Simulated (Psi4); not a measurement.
# B3LYP/cc-pVTZ run of AsH3 (arsine)

What is the vertical singlet–triplet gap of AsH3 (arsine) at B3LYP/cc-pVTZ? 

The results are computed with Psi4 1.11.

2 further runs of the same task are left out: 2 set aside as unsound or not needed. Runs told in other sessions of the task aren't counted.

**The experiment to reproduce.**

From NIST CCCBDB, for the gas: dipole moment 0.2 D.

The runs below are set against these values where they give the same quantity.

### Step 1. The system as given

AsH3: 4 atoms, total charge 0, spin state singlet. As SMILES, `[AsH3]`. The coordinates come from a PBE0-D4/def2-TZVP relaxation.

Bond lengths: As1–H2 1.522 Å, As1–H3 1.522 Å, As1–H4 1.522 Å. Angles: H2–As1–H3 92.0°, H2–As1–H4 92.0°, H3–As1–H4 92.0°.

### Step 2. Energy and forces at B3LYP/cc-pVTZ

Contents of calc.in:

```
memory 1.6 GB

molecule molecule1 {
  As    -0.215800     0.487600    -0.346000
  H      0.349900     0.630300     1.059400
  H     -1.068000    -0.705500     0.061100
  H      0.933900    -0.412500    -0.774500
  symmetry c1
}

set globals {
  puream               true
  e_convergence        1e-09
  d_convergence        1e-08
  scf_type             pk
  dft_radial_points    99
  dft_spherical_points 590
}

gradient("b3lyp/cc-pVTZ")
```

The run is started by

```sh
$ psi4 -i calc.in -o calc.out -n 1
```

calc.out:

```text
[...]
  Running in c1 symmetry.
[...]
  Nuclear repulsion =   35.153177936618192
[...]
  Multiplicity = 1
[...]
  Nalpha       = 18
  Nbeta        = 18
[...]
    Number of basis functions: 85
[...]
   @RKS iter   1: -2236.66932799916367   -2.03133e+00   2.46595e-02 DIIS/ADIIS
[...]
   @RKS iter   9: -2237.75287012559056   -9.09495e-13   1.86505e-09 DIIS
[...]
    Orbital Energies [Eh]
    ---------------------
    Doubly Occupied:
       1A   -425.860704     2A    -53.844373     3A    -48.131654
       4A    -48.131654     5A    -48.130355     6A     -6.993171
       7A     -5.050588     8A     -5.050588     9A     -5.046007
      10A     -1.641268    11A     -1.641268    12A     -1.637686
      13A     -1.637686    14A     -1.635503    15A     -0.640177
      16A     -0.369609    17A     -0.369605    18A     -0.281455
[...]
  @RKS Final Energy: -2237.75287012559056
   => Energetics <=
    Nuclear Repulsion Energy =             35.1531779366181922
    One-Electron Energy =               -3186.0746699315741353
    Two-Electron Energy =                 980.8748390019349017
    DFT Exchange-Correlation Energy =     -67.7062171325697051
    Empirical Dispersion Energy =           0.0000000000000000
    VV10 Nonlocal Energy =                  0.0000000000000000
    Total Energy =                      -2237.7528701255905617
[...]
 Multipole Moments:
 ------------------------------------------------------------------------------------
     Multipole            Electronic (a.u.)      Nuclear  (a.u.)        Total (a.u.)
 ------------------------------------------------------------------------------------
 L = 1.  Multiply by 2.5417464519 to convert [e a0] to [Debye]
 Dipole X            :         -0.8348788            0.8719188            0.0370400
 Dipole Y            :          1.8864616           -1.9702011           -0.0837395
 Dipole Z            :         -1.3385623            1.3979791            0.0594169
 Magnitude           :                                                    0.1091541
[...]
  -Total Gradient:
     Atom            X                  Y                   Z
    ------   -----------------  -----------------  -----------------
       1        0.000387817011    -0.000899881436     0.000640332518
       2       -0.000350721678    -0.000320912843    -0.000949567365
       3        0.000761952324     0.000730257947    -0.000170488238
       4       -0.000798999755     0.000490470114     0.000479775623
[...]
```

Run time: 68 s. Hardware: 1 thread of Intel Xeon Platinum 8259CL at 2.50GHz (Skylake/Cascade Lake), shared host; peak memory 1.7 GiB.

### Step 3. The triplet at the same level

Contents of input.inp:

```
memory 1600 MB

molecule {
  0 3
  As    -0.215800     0.487600    -0.346000
  H      0.349900     0.630300     1.059400
  H     -1.068000    -0.705500     0.061100
  H      0.933900    -0.412500    -0.774500
  units angstrom
  symmetry c1
  no_reorient
  no_com
}

set {
  reference uks
  puream true
  e_convergence 1e-09
  d_convergence 1e-08
  scf_type pk
  dft_radial_points 99
  dft_spherical_points 590
  maxiter 100
}

e, wfn = gradient('b3lyp/cc-pVTZ', return_wfn=True)
oeprop(wfn, 'DIPOLE', 'QUADRUPOLE', 'WIBERG_LOWDIN_INDICES', title='B3LYP')
```

The run is started by

```sh
$ psi4 -i input.inp -o input.out -n 1
```

input.out:

```text
[...]
  Running in c1 symmetry.
[...]
  Nuclear repulsion =   35.153177936618192
[...]
  Multiplicity = 3
[...]
  Nalpha       = 19
  Nbeta        = 17
[...]
    Number of basis functions: 85
[...]
   @UKS iter   1: -2236.58255385318716   -1.94456e+00   2.36379e-02 DIIS/ADIIS
[...]
   @UKS iter  34: -2237.53222350001079   -8.64020e-12   5.99970e-09 DIIS
[...]
   @S^2 Observed:                2.004760339E+00
[...]
    Orbital Energies [Eh]
    ---------------------
    Alpha Occupied:
       1A   -425.908336     2A    -53.889566     3A    -48.178852
       4A    -48.176714     5A    -48.175313     6A     -7.041132
       7A     -5.102945     8A     -5.097173     9A     -5.091987
      10A     -1.691561    11A     -1.690861    12A     -1.688143
      13A     -1.682256    14A     -1.681346    15A     -0.680887
      16A     -0.399544    17A     -0.399268    18A     -0.353443
      19A     -0.076516
    Alpha Virtual:
      20A     -0.020430    21A      0.008090    22A      0.159403
      23A      0.161392    24A      0.167871    25A      0.207128
[...]
  @UKS Final Energy: -2237.53222350001079
   => Energetics <=
    Nuclear Repulsion Energy =             35.1531779366181922
    One-Electron Energy =               -3184.3977646767853003
    Two-Electron Energy =                 979.4062267060323848
    DFT Exchange-Correlation Energy =     -67.6938634658760350
    Empirical Dispersion Energy =           0.0000000000000000
    VV10 Nonlocal Energy =                  0.0000000000000000
    Total Energy =                      -2237.5322235000107867
  UHF NO Occupations:
  HONO-2 :   17  A 1.9988006
  HONO-1 :   18  A 1.0000000
[...]
  -Total Gradient:
     Atom            X                  Y                   Z
    ------   -----------------  -----------------  -----------------
       1        0.048710966354     0.014860832954     0.006879674206
       2       -0.024293594809    -0.014042338144    -0.030758671375
       3        0.013833306034    -0.011660389661     0.011076208735
       4       -0.038250866326     0.010842009789     0.012802744664
[...]
 Multipole Moments:
 ------------------------------------------------------------------------------------
     Multipole            Electronic (a.u.)      Nuclear  (a.u.)        Total (a.u.)
 ------------------------------------------------------------------------------------
 L = 1.  Multiply by 2.5417464519 to convert [e a0] to [Debye]
 Dipole X            :         12.9996698          -13.0496927           -0.0500229
 Dipole Y            :        -29.4598833           29.4855857            0.0257024
 Dipole Z            :         20.8926099          -20.9230477           -0.0304377
 Magnitude           :                                                    0.0639481
 L = 2.  Multiply by 1.3450342976 to convert [e a0^2] to [Debye ang]
 Quadrupole XX       :        -29.3315478           13.1130263          -16.2185216
 Quadrupole XY       :         11.1890292          -10.2975669            0.8914624
[...]
```

Run time: 1.8 min. Hardware: 1 thread of Intel Xeon Platinum 8259CL at 2.50GHz (Skylake/Cascade Lake), shared host; peak memory 1.7 GiB.

### Step 4. What came out

At B3LYP/cc-pVTZ:

| quantity | value |
| --- | --- |
| singlet: total energy | -2237.75287 Eh |
| singlet: dipole moment | 0.28 D |
| singlet: HOMO energy | -7.66 eV |
| singlet: LUMO energy | 0.30 eV |
| singlet: HOMO–LUMO gap | 7.96 eV |
| singlet: largest force on an atom | 0.060 eV/Å |
| triplet: total energy | -2237.53222 Eh |
| triplet: dipole moment | 0.16 D |
| triplet: HOMO energy (highest over α and β) | -2.08 eV |
| triplet: ⟨S²⟩ | 2.005 |
| triplet: largest force on an atom | 2.643 eV/Å |
| vertical energy of the triplet above the singlet | 6.004 eV |

At this shape the triplet lies 6.00 eV (579 kJ/mol) above the singlet. At B3LYP/cc-pVTZ: Experiment gives 0.20 D for the dipole moment (NIST CCCBDB), so the computed value is 0.08 D (39 %) too high.
